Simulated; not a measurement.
# CCl2F2: one candidate structure, part 2 of 3

Where does CCl2F2 go from the start given, structure listed in a database for this formula (Fdd2, No. 43)?

DFT PBE, scalar-relativistic, plane waves, PAW.

## (4) The relaxation

File input.yaml:

```yaml
crystal:
  lattice:
    - [0.0, 8.1582598738, 2.7307347281]
    - [5.4331428764, 0.0, 2.7307347281]
    - [5.4331428764, 8.1582598738, 0.0]
  atoms:
    - { symbol: C, position: [0.0015919263, 0.0015919263, 0.9984080737] }
    - { symbol: C, position: [0.2515919263, 0.2515919263, 0.2484080737] }
    - { symbol: Cl, position: [0.3430483961, 0.0248011468, 0.7255233194] }
    - { symbol: Cl, position: [0.0248011468, 0.3430483961, 0.9066271376] }
    - { symbol: Cl, position: [0.3433728624, 0.5244766806, 0.2251988532] }
    - { symbol: Cl, position: [0.5244766806, 0.3433728624, 0.9069516039] }
    - { symbol: F, position: [0.8330852041, 0.8795278166, 0.0438276303] }
    - { symbol: F, position: [0.8795278166, 0.8330852041, 0.243559349] }
    - { symbol: F, position: [0.006440651, 0.2061723697, 0.3704721834] }
    - { symbol: F, position: [0.2061723697, 0.006440651, 0.4169147959] }
basis:
  ecutwfc: 420
kpoints:
  mp_grid: { grid: [6, 6, 6] }
hamiltonian:
  xc: pbe
scf:
  occupations: { method: gaussian, width: 0.02 }
output:
  forces: true
  stress: true
  eigenvalues: true
relax:
  adjacent_minimum: "off"
  f_tol: 0.01
  max_steps: 80
  cell: { stress_tol: 0.05 }
```

Started as:

```console
$ dft run input.yaml --threads 1 --pin off --max-ram 2560MiB --backend cpu --events-out ev --progress --plain --runs-dir out
```

What it wrote:

```text
Warning: RAYON_NUM_THREADS=1 ignored (pool sized by the plan → 1); use --threads N
[... 10 set-up lines as earlier in the session ...]
Crystal: 10 atoms, lattice volume = 242.080 Å³
Basis set: ecut = 420 eV, 4729 PW (Γ), exchange–correlation on 120×90×144 points (8 copies of the dense FFT grid, shifted against one another)
Bands: 42, of which v1, the nominal top of the filled ones, is band 32 counted from 1 (31 counted from 0)
[... 1 set-up line as earlier in the session ...]
Space group: Fdd2 (ITA 43), of the structure as read, at distance tolerance 6.2e-5 Å
k-points: 46 of 216 (time reversal used)
[... 10 set-up lines as earlier in the session ...]
SCF iter   1: F=—  HF=-8052.203504 eV  |F-HF|=—  |Δ(HF+E_count)|=         —  Δρ=2.66e-3  dr2=1.85e-2  ethr=1.77e-3  ⟨swp⟩=6.7  Hψ=8565  notcnv=0  defer=1
preconditioner: auto → Resta (q_TF=auto, 2.186 Å⁻¹)  ε∞=2.9  [insulator: Δε(μ)=5.635 eV  Ē_g=13.043 eV  σ=0.020 eV  W_gap=1.00  n_scr=38 (ndim 8)  ℏωp=17.9 eV  f_vac=0.316  D(μ)=0.00/eV (n_scr^D=0)  ε∞_Penn≈2.9]
SCF iter   2: F=—  HF=-8052.200959 eV  |F-HF|=—  |Δ(HF+E_count)|=   2.54e-3  Δρ=1.34e-3  dr2=2.93e-3  ethr=2.88e-5  ⟨swp⟩=2.2  Hψ=3950  notcnv=0  defer=261
SCF iter   3: F=—  HF=-8052.200935 eV  |F-HF|=—  |Δ(HF+E_count)|=   2.42e-5  Δρ=4.71e-4  dr2=5.58e-4  ethr=4.58e-6  ⟨swp⟩=2.4  Hψ=2850  notcnv=0  defer=261
SCF iter   4: F=—  HF=-8052.200947 eV  |F-HF|=—  |Δ(HF+E_count)|=   1.18e-5  Δρ=1.08e-4  dr2=4.66e-5  ethr=8.71e-7  ⟨swp⟩=2.9  Hψ=3136  notcnv=0  defer=261
SCF iter   5: F=—  HF=-8052.200945 eV  |F-HF|=—  |Δ(HF+E_count)|=   1.14e-6  Δρ=3.90e-5  dr2=3.07e-6  ethr=7.28e-8  ⟨swp⟩=2.7  Hψ=3068  notcnv=0  defer=261
SCF iter   6: F=—  HF=-8052.200946 eV  |F-HF|=—  |Δ(HF+E_count)|=   8.44e-7  Δρ=3.14e-5  dr2=1.58e-6  ethr=4.80e-9  ⟨swp⟩=2.0  Hψ=2997  notcnv=0  defer=261
SCF iter   7: F=-8052.200946 eV  HF=-8052.200946 eV  |F-HF|=1.21e-8  |Δ(HF+E_count)|=   3.08e-7  Δρ=5.12e-6  dr2=5.50e-8  ethr=1.56e-10  ⟨swp⟩=10.2  Hψ=10574  notcnv=0
SCF 1 converged in 7 iterations: F = -8052.200946 eV  dr2 = 5.50e-8
relax step   1: F+E_penalty+E_count = -8052.20094602 eV  Δ(F+E_penalty+E_count) = +0.000e0 eV  max|allowed force component| = 1.692e-2 eV/Å  Δτ_max = 0.0000 Å  P = +0.210 GPa  Ω = 242.080 Å³  (7 SCF iters, dr2 threshold 1.00e-7 eV, accepted)
Crystal: 10 atoms, lattice volume = 246.696 Å³
Basis set: ecut = 420 eV, 4821 PW (Γ), exchange–correlation on 120×90×144 points (8 copies of the dense FFT grid, shifted against one another)
[... 2 set-up lines as earlier in the session ...]
iter 1 solved again at ethr=7.33e-6 eV; its pass at ethr=3.10e-3 eV (dr2=4.69e-3 eV) is discarded
SCF iter   1: F=—  HF=-8052.197954 eV  |F-HF|=—  |Δ(HF+E_count)|=         —  Δρ=2.88e-3  dr2=4.70e-3  ethr=7.33e-6  ⟨swp⟩=3.0  Hψ=9265  notcnv=0
preconditioner: auto → Resta (q_TF=auto, 2.179 Å⁻¹)  ε∞=2.8  [insulator: Δε(μ)=5.599 eV  Ē_g=13.027 eV  σ=0.020 eV  W_gap=1.00  n_scr=38 (ndim 8)  ℏωp=17.7 eV  f_vac=0.335  D(μ)=0.00/eV (n_scr^D=0)  ε∞_Penn≈2.8]
SCF iter   2: F=—  HF=-8052.197387 eV  |F-HF|=—  |Δ(HF+E_count)|=   5.67e-4  Δρ=1.33e-3  dr2=8.64e-4  ethr=7.33e-6  ⟨swp⟩=2.9  Hψ=3575  notcnv=0
SCF iter   3: F=—  HF=-8052.197427 eV  |F-HF|=—  |Δ(HF+E_count)|=   4.02e-5  Δρ=3.81e-4  dr2=1.53e-4  ethr=1.35e-6  ⟨swp⟩=3.0  Hψ=3413  notcnv=0
SCF iter   4: F=—  HF=-8052.197406 eV  |F-HF|=—  |Δ(HF+E_count)|=   2.13e-5  Δρ=7.35e-5  dr2=1.32e-5  ethr=2.38e-7  ⟨swp⟩=2.1  Hψ=2785  notcnv=0
SCF iter   5: F=—  HF=-8052.197406 eV  |F-HF|=—  |Δ(HF+E_count)|=   1.21e-7  Δρ=3.15e-5  dr2=2.48e-6  ethr=2.07e-8  ⟨swp⟩=2.9  Hψ=3568  notcnv=0
SCF iter   6: F=—  HF=-8052.197406 eV  |F-HF|=—  |Δ(HF+E_count)|=   1.35e-7  Δρ=8.43e-6  dr2=1.84e-7  ethr=3.88e-9  ⟨swp⟩=3.0  Hψ=3351  notcnv=0
SCF iter   7: F=-8052.197406 eV  HF=-8052.197406 eV  |F-HF|=4.89e-9  |Δ(HF+E_count)|=   9.95e-8  Δρ=1.19e-6  dr2=4.70e-9  ethr=2.61e-10  ⟨swp⟩=6.0  Hψ=7807  notcnv=0
SCF 2 converged in 7 iterations: F = -8052.197406 eV  dr2 = 4.70e-9
relax step   2: F+E_penalty+E_count = -8052.19740639 eV  Δ(F+E_penalty+E_count) = +3.540e-3 eV  max|allowed force component| = 1.209e-2 eV/Å  Δτ_max = 0.0095 Å  P = +0.096 GPa  Ω = 246.696 Å³  energy of the carried Pulay correction = -7.016e-3 eV  (7 SCF iters, dr2 threshold 1.67e-7 eV, accepted)
Crystal: 10 atoms, lattice volume = 249.926 Å³
Basis set: ecut = 420 eV, 4929 PW (Γ), exchange–correlation on 120×90×144 points (8 copies of the dense FFT grid, shifted against one another)
iter 1 solved again at ethr=3.30e-6 eV; its pass at ethr=3.10e-3 eV (dr2=2.11e-3 eV) is discarded
SCF iter   1: F=—  HF=-8052.193512 eV  |F-HF|=—  |Δ(HF+E_count)|=         —  Δρ=2.09e-3  dr2=2.12e-3  ethr=3.30e-6  ⟨swp⟩=3.0  Hψ=8564  notcnv=0
preconditioner: auto → Resta (q_TF=auto, 2.174 Å⁻¹)  ε∞=2.8  [insulator: Δε(μ)=5.605 eV  Ē_g=13.011 eV  σ=0.020 eV  W_gap=1.00  n_scr=38 (ndim 8)  ℏωp=17.6 eV  f_vac=0.342  D(μ)=0.00/eV (n_scr^D=0)  ε∞_Penn≈2.8]
SCF iter   2: F=—  HF=-8052.193350 eV  |F-HF|=—  |Δ(HF+E_count)|=   1.62e-4  Δρ=9.80e-4  dr2=4.21e-4  ethr=3.30e-6  ⟨swp⟩=2.3  Hψ=3357  notcnv=0
SCF iter   3: F=—  HF=-8052.193390 eV  |F-HF|=—  |Δ(HF+E_count)|=   3.99e-5  Δρ=2.73e-4  dr2=8.06e-5  ethr=6.58e-7  ⟨swp⟩=2.0  Hψ=2599  notcnv=0
SCF iter   4: F=—  HF=-8052.193385 eV  |F-HF|=—  |Δ(HF+E_count)|=   4.79e-6  Δρ=4.71e-5  dr2=5.65e-6  ethr=1.26e-7  ⟨swp⟩=2.0  Hψ=2680  notcnv=0
SCF iter   5: F=—  HF=-8052.193376 eV  |F-HF|=—  |Δ(HF+E_count)|=   9.81e-6  Δρ=1.95e-5  dr2=1.02e-6  ethr=8.83e-9  ⟨swp⟩=2.0  Hψ=2913  notcnv=0
SCF iter   6: F=—  HF=-8052.193376 eV  |F-HF|=—  |Δ(HF+E_count)|=   6.34e-8  Δρ=5.46e-6  dr2=8.69e-8  ethr=1.59e-9  ⟨swp⟩=3.0  Hψ=3457  notcnv=0
SCF iter   7: F=-8052.193376 eV  HF=-8052.193376 eV  |F-HF|=1.80e-9  |Δ(HF+E_count)|=   3.72e-8  Δρ=1.02e-6  dr2=3.10e-9  ethr=7.58e-11  ⟨swp⟩=6.0  Hψ=7656  notcnv=0
SCF 3 converged in 7 iterations: F = -8052.193376 eV  dr2 = 3.10e-9
relax step   3: F+E_penalty+E_count = -8052.19337577 eV  Δ(F+E_penalty+E_count) = +4.031e-3 eV  max|allowed force component| = 4.911e-3 eV/Å  Δτ_max = 0.0075 Å  P = +0.011 GPa  Ω = 249.926 Å³  energy of the carried Pulay correction = -1.185e-2 eV  (7 SCF iters, dr2 threshold 4.85e-8 eV, accepted)
[... from here on, the SCF cycles and remarks between the steps are left out ...]
relax step   4: F+E_penalty+E_count = -8052.19340396 eV  Δ(F+E_penalty+E_count) = -2.820e-5 eV  max|allowed force component| = 2.600e-3 eV/Å  Δτ_max = 0.0016 Å  P = +0.000 GPa  Ω = 249.957 Å³  energy of the carried Pulay correction = -1.189e-2 eV  (7 SCF iters, accepted)
relax step   5: F+E_penalty+E_count = -8052.19374413 eV  Δ(F+E_penalty+E_count) = -3.402e-4 eV  max|allowed force component| = 2.861e-3 eV/Å  Δτ_max = 0.0043 Å  P = -0.008 GPa  Ω = 249.782 Å³  energy of the carried Pulay correction = -1.163e-2 eV  (8 SCF iters, accepted)
relax step   6: F+E_penalty+E_count = -8052.20745189 eV  Δ(F+E_penalty+E_count) = -1.371e-2 eV  max|allowed force component| = 4.224e-3 eV/Å  Δτ_max = 0.0000 Å  P = +0.092 GPa  Ω = 249.782 Å³  stress off target by 1.09e-1 GPa  SCF on the basis re-selected at this cell (its energy is not comparable with the rows above)  (6 SCF iters)
relax step   7: F+E_penalty+E_count = -8052.20259387 eV  Δ(F+E_penalty+E_count) = +4.858e-3 eV  max|allowed force component| = 4.101e-3 eV/Å  Δτ_max = 0.0104 Å  P = +0.058 GPa  Ω = 254.199 Å³  energy of the carried Pulay correction = -6.868e-3 eV  (7 SCF iters, dr2 threshold 2.98e-8 eV, accepted)
relax step   8: F+E_penalty+E_count = -8052.19704385 eV  Δ(F+E_penalty+E_count) = +5.550e-3 eV  max|allowed force component| = 6.116e-3 eV/Å  Δτ_max = 0.0081 Å  P = +0.014 GPa  Ω = 257.851 Å³  energy of the carried Pulay correction = -1.293e-2 eV  (7 SCF iters, dr2 threshold 1.04e-8 eV, accepted)
relax step   9: F+E_penalty+E_count = -8052.21102520 eV  Δ(F+E_penalty+E_count) = -1.398e-2 eV  max|allowed force component| = 5.506e-3 eV/Å  Δτ_max = 0.0000 Å  P = +0.062 GPa  Ω = 257.851 Å³  stress off target by 7.26e-2 GPa  SCF on the basis re-selected at this cell (its energy is not comparable with the rows above)  (6 SCF iters)
relax step  10: F+E_penalty+E_count = -8052.20608349 eV  Δ(F+E_penalty+E_count) = +4.942e-3 eV  max|allowed force component| = 5.042e-3 eV/Å  Δτ_max = 0.0085 Å  P = +0.030 GPa  Ω = 261.653 Å³  energy of the carried Pulay correction = -5.754e-3 eV  (7 SCF iters, dr2 threshold 1.32e-8 eV, accepted)
relax step  11: F+E_penalty+E_count = -8052.20167643 eV  Δ(F+E_penalty+E_count) = +4.407e-3 eV  max|allowed force component| = 3.739e-3 eV/Å  Δτ_max = 0.0064 Å  P = +0.005 GPa  Ω = 264.377 Å³  energy of the carried Pulay correction = -1.034e-2 eV  (9 SCF iters, accepted)
iter 1 solved again at ethr=1.14e-6 eV; its pass at ethr=3.10e-3 eV (dr2=7.28e-4 eV) is discarded
SCF iter   1: F=—  HF=-8052.209939 eV  |F-HF|=—  |Δ(HF+E_count)|=         —  Δρ=1.90e-4  dr2=1.10e-5  ethr=1.14e-6  ⟨swp⟩=3.0  Hψ=14183  notcnv=0
preconditioner: auto → Resta (q_TF=auto, 2.154 Å⁻¹)  ε∞=2.7  [insulator: Δε(μ)=5.625 eV  Ē_g=12.953 eV  σ=0.020 eV  W_gap=1.00  n_scr=38 (ndim 8)  ℏωp=17.1 eV  f_vac=0.372  D(μ)=0.00/eV (n_scr^D=0)  ε∞_Penn≈2.7]
SCF iter   2: F=—  HF=-8052.211805 eV  |F-HF|=—  |Δ(HF+E_count)|=   1.87e-3  Δρ=8.50e-5  dr2=2.59e-6  ethr=1.71e-8  ⟨swp⟩=2.0  Hψ=3830  notcnv=0
SCF iter   3: F=—  HF=-8052.212359 eV  |F-HF|=—  |Δ(HF+E_count)|=   5.54e-4  Δρ=3.32e-5  dr2=2.92e-7  ethr=4.05e-9  ⟨swp⟩=2.0  Hψ=3036  notcnv=0
SCF iter   4: F=—  HF=-8052.212453 eV  |F-HF|=—  |Δ(HF+E_count)|=   9.38e-5  Δρ=2.41e-6  dr2=1.09e-8  ethr=4.57e-10  ⟨swp⟩=2.0  Hψ=3404  notcnv=0
SCF iter   5: F=—  HF=-8052.212453 eV  |F-HF|=—  |Δ(HF+E_count)|=   8.08e-8  Δρ=5.76e-7  dr2=4.60e-10  ethr=1.70e-11  ⟨swp⟩=2.0  Hψ=2982  notcnv=0
SCF iter   6: F=-8052.212453 eV  HF=-8052.212453 eV  |F-HF|=2.16e-10  |Δ(HF+E_count)|=  9.26e-10  Δρ=1.53e-7  dr2=3.21e-11  ethr=1.00e-12  ⟨swp⟩=4.5  Hψ=6785  notcnv=0
SCF 12 converged in 6 iterations: F = -8052.212453 eV  dr2 = 3.21e-11
relax step  12: F+E_penalty+E_count = -8052.21245290 eV  Δ(F+E_penalty+E_count) = -1.078e-2 eV  max|allowed force component| = 3.435e-3 eV/Å  Δτ_max = 0.0000 Å  P = +0.020 GPa  Ω = 264.377 Å³  stress off target by 2.40e-2 GPa  SCF on the basis re-selected at this cell (its energy is not comparable with the rows above)  (6 SCF iters)
basis re-selected at this cell: Δ(F+E_penalty+E_count) = -1.078e-2 eV, ΔP = +0.014 GPa vs the last step (what re-selecting the basis moved, of the pressure what is left beyond the Pulay correction that the steps carried, after the strain that the cell walked since its last selection, with what the two solves' SCF thresholds leave and, on support functions, any second-order correction that the steps lacked; it is no measure of the basis error at this ecutwfc). This SCF's stress stands 2.40e-2 GPa from its target on what of the cell is left free (relax.cell.stress_tol is 5.00e-2 GPa) and its largest allowed force component is 3.44e-3 eV/Å (relax.f_tol is 1.00e-2 eV/Å): within both
SCF converged after 6 iterations
Free energy (F): -8052.212453 eV
Harris-Foulkes:  -8052.212453 eV  (|F-HF|=2.16e-10)
Internal energy: -8052.212453 eV  (E = F + TS)
E sigma→0 (E₀):  -8052.212453 eV
Fermi energy:    0.390062 eV
--- Per-component energies (eV) ---
  E_band       = -637.428642
  E_kinetic    = 1636.458002
  E_local      = -5962.196024  (includes V_loc(G=0)·N_el)
  E_nonlocal   = 458.870338
  E_hartree    = 2248.334260
  E_xc         = -835.273499
  E_vxc        = -1005.057149  (∫ρ·V_xc dr)
  E_paw        = -3635.299904  (= ΣΔE_a)
  E_vpaw       = -262.180874  (= ΣTr[D̂ρ^β])
  E_aug_tail   = 0.008532  (compensation charges beyond the density's cutoff)
  E_ewald      = -1963.114158
  E_smearing   = -0.000000  (= −TS)
  E_closure    = 0.000000  (closes the sum)
  Σ components = -8052.212453   (vs F -8052.212453, Δ=0.00e0)
--- Forces (eV/Å), atoms counted from 1 ---
  atom   1  C     -0.00000000     0.00000000     0.00343571
  atom   2  C     -0.00000000    -0.00000000     0.00343571
  atom   3  Cl    -0.00025785     0.00049082     0.00032848
  atom   4  Cl     0.00025785    -0.00049082     0.00032848
  atom   5  Cl     0.00025785     0.00049082     0.00032848
  atom   6  Cl    -0.00025785    -0.00049082     0.00032848
  atom   7  F     -0.00154083    -0.00274680    -0.00204497
  atom   8  F      0.00154083     0.00274680    -0.00204497
  atom   9  F      0.00154083    -0.00274680    -0.00204497
  atom  10  F     -0.00154083     0.00274680    -0.00204497
  max |Σ_I F_I| component: 5.47e-6 eV/Å
--- Stress (GPa, compression-positive) ---
        0.024007       0.000000      -0.000000
        0.000000       0.022958      -0.000000
       -0.000000      -0.000000       0.011912
  P = ⅓ Tr σ = 0.0196 GPa (0.196 kbar)
--- Band table (eV; the first three rows and the last of 46) ---
  k-point 0: bands = ["-27.6630", "-27.6583", "-25.9780", "-25.9723", "-17.5194", "-17.5116", "-16.1497", "-16.1482", "-11.8783", "-11.7634", "-9.6042", "-9.5971", "-8.7497", "-8.6880", "-8.5468", "-8.5386", "-5.9736", "-5.8690", "-5.8054", "-5.7783", "-5.3493", "-5.2633", "-4.3354", "-4.3252", "-3.5339", "-3.4148", "-3.3369", "-2.9908", "-2.8371", "-2.7522", "-2.5549", "-2.4866", "3.2661", "3.4618", "4.3981", "4.5182", "4.5521", "5.8104", "6.4483", "6.5788", "7.0386", "7.2244"]
  k-point 1: bands = ["-27.6626", "-27.6584", "-25.9777", "-25.9726", "-17.5208", "-17.5109", "-16.1535", "-16.1522", "-11.8556", "-11.7680", "-9.6072", "-9.5975", "-8.7353", "-8.6894", "-8.5457", "-8.5404", "-5.9636", "-5.8714", "-5.7980", "-5.7839", "-5.3437", "-5.2694", "-4.3425", "-4.3397", "-3.5664", "-3.4800", "-3.3014", "-3.0250", "-2.8164", "-2.7518", "-2.5366", "-2.4808", "3.3198", "3.4068", "4.4334", "4.4551", "4.8193", "5.8676", "6.3440", "6.6553", "7.0008", "7.3898"]
  k-point 2: bands = ["-27.6617", "-27.6588", "-25.9769", "-25.9733", "-17.5233", "-17.5097", "-16.1610", "-16.1602", "-11.8101", "-11.7767", "-9.6129", "-9.5985", "-8.7098", "-8.6916", "-8.5444", "-8.5385", "-5.9397", "-5.8791", "-5.8001", "-5.7820", "-5.3332", "-5.2840", "-4.3716", "-4.3613", "-3.6243", "-3.5842", "-3.2357", "-3.0713", "-2.8184", "-2.7538", "-2.4897", "-2.4614", "3.3051", "3.3428", "4.4296", "4.5320", "5.4809", "6.0230", "6.0632", "6.9449", "7.0546", "7.1207"]
  k-point 45: bands = ["-27.6604", "-27.6604", "-25.9752", "-25.9752", "-17.5040", "-17.5040", "-16.1850", "-16.1850", "-11.7794", "-11.7794", "-9.5997", "-9.5997", "-8.6883", "-8.6883", "-8.4913", "-8.4913", "-5.9050", "-5.9050", "-5.7976", "-5.7976", "-5.3086", "-5.3086", "-4.5030", "-4.5030", "-3.6070", "-3.6070", "-3.2481", "-3.2481", "-2.7280", "-2.7280", "-2.4227", "-2.4227", "3.2773", "3.2773", "4.8174", "4.8174", "5.9373", "5.9373", "6.0484", "6.0484", "6.8295", "6.8295"]
--- Relaxed structure (9 steps of the walk, 9 accepted, 3 SCFs on fresh bases) ---
  F+E_penalty+E_count = -8052.21245290 eV   max|allowed force component| = 3.435e-3 eV/Å   (the final SCF, on the basis selected at the relaxed cell)
  cell:  # Å, volume = 264.3771 Å³
    - [8.859127506291854e-33, 8.503310140587876, 2.796875517469408]
    - [5.558179989055905, 1.008282893537677e-17, 2.796875517469408]
    - [5.558179989055905, 8.503310140587876, 3.0123152524268735e-17]
  atoms:
    - { symbol: C, position: [0.0019253486098950892, 0.0019253486098949782, 0.998074651390105] }
    - { symbol: C, position: [0.251925348609895, 0.251925348609895, 0.24807465139010498] }
    - { symbol: Cl, position: [0.3353825489966289, 0.024485590663513745, 0.732400405920214] }
    - { symbol: Cl, position: [0.024485590663513634, 0.335382548996629, 0.9077314544196429] }
    - { symbol: Cl, position: [0.34226854558035724, 0.5175995940797858, 0.22551440933648625] }
    - { symbol: Cl, position: [0.5175995940797861, 0.342268545580357, 0.9146174510033711] }
    - { symbol: F, position: [0.8398358987180168, 0.8804251029619459, 0.04258595154850975] }
    - { symbol: F, position: [0.8804251029619455, 0.8398358987180171, 0.23715304677152726] }
    - { symbol: F, position: [0.012846953228472235, 0.20741404845149014, 0.36957489703805435] }
    - { symbol: F, position: [0.20741404845149022, 0.012846953228472152, 0.4101641012819832] }
```

Run time: 3.8 min. Hardware: 1 thread of Intel Xeon 6975P-C (Granite Rapids), shared host; peak memory 0.79 GiB.

Relaxation path:

| step | E - E(step 1) (eV/cell) | largest force component (eV/Å) | pressure (GPa) | volume (Å³) |
| --- | --- | --- | --- | --- |
| 1 | 0.0000 | 0.0169 | 0.21 | 242.08 |
| 2 | 0.0035 | 0.0121 | 0.10 | 246.70 |
| 3 | 0.0076 | 0.0049 | 0.01 | 249.93 |
| 4 | 0.0075 | 0.0026 | 0.00 | 249.96 |
| 5 | 0.0072 | 0.0029 | -0.01 | 249.78 |
| 6 | -0.0065 | 0.0042 | 0.09 | 249.78 |
| 7 | -0.0016 | 0.0041 | 0.06 | 254.20 |
| 8 | 0.0039 | 0.0061 | 0.01 | 257.85 |
| 9 | -0.0101 | 0.0055 | 0.06 | 257.85 |
| 10 | -0.0051 | 0.0050 | 0.03 | 261.65 |
| 11 | -0.0007 | 0.0037 | 0.01 | 264.38 |
| 12 | -0.0115 | 0.0034 | 0.02 | 264.38 |

Step 1 is the start. Steps 6, 9, 12 each repeat the geometry before them on a plane-wave basis chosen anew, so the energy can jump there without any move. The walk judges its steps with a correction for the finite basis (Pulay term) that this column leaves out, so accepted steps can climb here and lower ones be refused.

Lengths and angles in the start's conventional setting:

|  | before | after | change |
| --- | --- | --- | --- |
| a (Å) | 10.866 | 11.116 | +2.3 % |
| b (Å) | 16.317 | 17.007 | +4.2 % |
| c (Å) | 5.461 | 5.594 | +2.4 % |
| volume (Å³/atom) | 24.21 | 26.44 | +9.2 % |
| shortest distance (Å) | 1.346 | 1.346 | 0.0 % |
| space group (0.01 Å) | Fdd2 | Fdd2 | same |

The end holds layers, chains or molecules that no bond joins, and this functional has no dispersion term, so the space between them comes out too large.

Forces and stress were held to the start's 4 operations: a distortion of lower symmetry was not tested.

## (5) The same system, input altered

File input.yaml:

```yaml
crystal:
  lattice:
    - [0.0, 8.5033101406, 2.7968755175]
    - [5.5581799891, 0.0, 2.7968755175]
    - [5.5581799891, 8.5033101406, 0.0]
  atoms:
    - { symbol: C, position: [0.0019253486, 0.0019253486, 0.9980746514] }
    - { symbol: C, position: [0.2519253486, 0.2519253486, 0.2480746514] }
    - { symbol: Cl, position: [0.335382549, 0.0244855907, 0.7324004059] }
    - { symbol: Cl, position: [0.0244855907, 0.335382549, 0.9077314544] }
    - { symbol: Cl, position: [0.3422685456, 0.5175995941, 0.2255144093] }
    - { symbol: Cl, position: [0.5175995941, 0.3422685456, 0.914617451] }
    - { symbol: F, position: [0.8398358987, 0.880425103, 0.0425859515] }
    - { symbol: F, position: [0.880425103, 0.8398358987, 0.2371530468] }
    - { symbol: F, position: [0.0128469532, 0.2074140485, 0.369574897] }
    - { symbol: F, position: [0.2074140485, 0.0128469532, 0.4101641013] }
basis:
  ecutwfc: 420
kpoints:
  mp_grid: { grid: [6, 6, 6] }
hamiltonian:
  xc: pbe
scf:
  occupations: { method: gaussian, width: 0.02 }
  convergence: { dr2_threshold: 0.0001 }
output:
  forces: true
  eigenvalues: true
  stress: true
```

Started as:

```console
$ dft run input.yaml --threads 1 --pin off --max-ram 2560MiB --backend cpu --events-out ev --progress --plain --runs-dir out
```

What it wrote, shortened:

```text
Warning: scf.convergence.dr2_threshold = 1e-4 eV is looser than this run's default, which is 1e-7 eV or tighter. The error in the forces grows as the threshold's square root, so leave the key out unless less accurate forces are enough
Warning: output.stress: scf.convergence.dr2_threshold = 1e-4 eV is looser than the 1e-9 eV advised for a printed stress (1e-10 eV for each atom of the cell: 10). What an SCF threshold leaves in a stress goes as its square root, and in the free energy as the threshold itself, and one [...]
Warning: RAYON_NUM_THREADS=1 ignored (pool sized by the plan → 1); use --threads N
[...]
[... 1 set-up line as earlier in the session ...]
[...]
Fermi energy:    0.390035 eV
[...]
--- Forces (eV/Å), atoms counted from 1 ---
  atom   1  C     -0.00000000     0.00000000     0.00321197
  atom   2  C     -0.00000000     0.00000000     0.00321197
  atom   3  Cl    -0.00007247     0.00043053     0.00015074
  atom   4  Cl     0.00007247    -0.00043053     0.00015074
  atom   5  Cl     0.00007247     0.00043053     0.00015074
  atom   6  Cl    -0.00007247    -0.00043053     0.00015074
  atom   7  F     -0.00165301    -0.00303309    -0.00224682
  atom   8  F      0.00165301     0.00303309    -0.00224682
[...]
--- Stress (GPa, compression-positive) ---
        0.023749      -0.000000      -0.000000
       -0.000000       0.023165      -0.000000
       -0.000000      -0.000000       0.011885
  P = ⅓ Tr σ = 0.0196 GPa (0.196 kbar)
--- Band table (eV; the first three rows and the last of 46) ---
[...]
```

It took 19 s on 1 thread of Intel Xeon 6975P-C (Granite Rapids), shared host; peak memory 0.74 GiB.

(Part 2 of 3 ends here.)
